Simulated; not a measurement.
# HfGeW4: one candidate of a structure search

Aim: relax a trial structure of HfGeW4 and see where it ends.

Computed with an electronic-structure code (DFT PBE, scalar-relativistic, plane waves, PAW, unless a step's input says otherwise).

## (1) The system as given

Symmetry: F-43m, No. 216, cubic system. The conventional cell has a = 8.185 Å, b = 8.185 Å, c = 8.185 Å, α = 90.00°, β = 90.00°, γ = 90.00°. Around Hf (site symmetry -43m) lie 12 W at 3.39 Å and 4 Ge at 3.54 Å. Ge (site symmetry -43m) is surrounded by 12 W at 3.39 Å and 4 Hf at 3.54 Å. W (site symmetry 3m) is surrounded by 6 W at 2.89 Å.

Structure file:

```cif
data_structure
_symmetry_space_group_name_H-M 'P 1'
_symmetry_Int_Tables_number 1
_cell_length_a 5.7879
_cell_length_b 5.7879
_cell_length_c 5.7879
_cell_angle_alpha 60.000
_cell_angle_beta 60.000
_cell_angle_gamma 60.000
_cell_volume 137.10
loop_
_atom_site_label
_atom_site_type_symbol
_atom_site_fract_x
_atom_site_fract_y
_atom_site_fract_z
_atom_site_occupancy
Hf1 Hf 0.00000 0.00000 0.00000 1
Ge1 Ge 0.75000 0.75000 0.75000 1
W1 W 0.37498 0.87505 0.37498 1
W2 W 0.37498 0.37498 0.37498 1
W3 W 0.87505 0.37498 0.37498 1
W4 W 0.37498 0.37498 0.87505 1
```

The cell is invented: species swapped into a database cell of CeYMg4 (F-43m, No. 216), with Ge on the Ce sites, Hf on the Y sites and W on the Mg sites. The dimensions are guesses.

## (2) The guess as it stands, on a coarse mesh

input.yaml

```yaml
crystal:
  lattice:
    - [0.0, 4.09266252, 4.09266252]
    - [4.09266252, 0.0, 4.09266252]
    - [4.09266252, 4.09266252, 0.0]
  atoms:
    - { symbol: Hf, position: [0.0, 0.0, 0.0] }
    - { symbol: Ge, position: [0.75, 0.75, 0.75] }
    - { symbol: W, position: [0.37498367, 0.875049, 0.37498367] }
    - { symbol: W, position: [0.37498367, 0.37498367, 0.37498367] }
    - { symbol: W, position: [0.875049, 0.37498367, 0.37498367] }
    - { symbol: W, position: [0.37498367, 0.37498367, 0.875049] }
basis:
  ecutwfc: 420
kpoints:
  mp_grid: { grid: [4, 4, 4] }
hamiltonian:
  xc: pbe
scf:
  occupations: { method: gaussian, width: 0.1 }
  lower_state_search: "off"
output:
  forces: true
  stress: true
  eigenvalues: true
```

On the command line:

```console
$ dft run input.yaml --threads 1 --pin off --max-ram 2560MiB --backend cpu --events-out ev --progress --plain --runs-dir out
```

What it wrote, shortened:

```text
Warning: RAYON_NUM_THREADS=1 ignored (pool sized by the plan → 1); use --threads N
[...]
Pseudopotentials: kind: paw
Pseudopotential: Hf, paw, valence charge 26, recommended cutoff 420 eV (normal), Hf.paw
Pseudopotential: Ge, paw, valence charge 14, recommended cutoff 420 eV (normal), Ge.paw
Pseudopotential: W, paw, valence charge 14, recommended cutoff 420 eV (normal), W.paw
Functional definition: PBE
[...]
Crystal: 6 atoms, lattice volume = 137.103 Å³
Basis set: ecut = 420 eV, 2733 PW (Γ), exchange–correlation on 80×80×80 points (8 copies of the dense FFT grid, shifted against one another)
Bands: 58, of which v1, the nominal top of the filled ones, is band 48 counted from 1 (47 counted from 0)
Symmetry: 24 space group operations
[...]
SCF converged after 8 iterations
Free energy (F): -61550.428991 eV
[...]
E sigma→0 (E₀):  -61550.416547 eV
Entropy (-TS):   -0.024888 eV (-4.148 meV/atom)
Fermi energy:    14.262714 eV
[...]
--- Forces (eV/Å), atoms counted from 1 ---
  atom   1  Hf     0.00000000    -0.00000000     0.00000000
  atom   2  Ge    -0.00000000     0.00000000     0.00000000
  atom   3  W      0.00815730    -0.00815730     0.00815730
  atom   4  W     -0.00815730    -0.00815730    -0.00815730
  atom   5  W     -0.00815730     0.00815730     0.00815730
  atom   6  W      0.00815730     0.00815730    -0.00815730
[...]
--- Stress (GPa, compression-positive) ---
      -29.531802       0.000000       0.000000
        0.000000     -29.531802      -0.000000
        0.000000      -0.000000     -29.531802
  P = ⅓ Tr σ = -29.5318 GPa (-295.318 kbar)
--- Band table (eV; the first three rows and the last of 8) ---
[...]
```

Wall time 11 s (1 thread of Intel Xeon at 2.50GHz (Skylake/Cascade Lake), shared host); peak memory 0.42 GiB.

Read-out: pressure -29.5 GPa, largest force 0.01 eV/Å, gap on this mesh none (metal). A cheap, loose relaxation comes first.

[end of part 1 of 3]
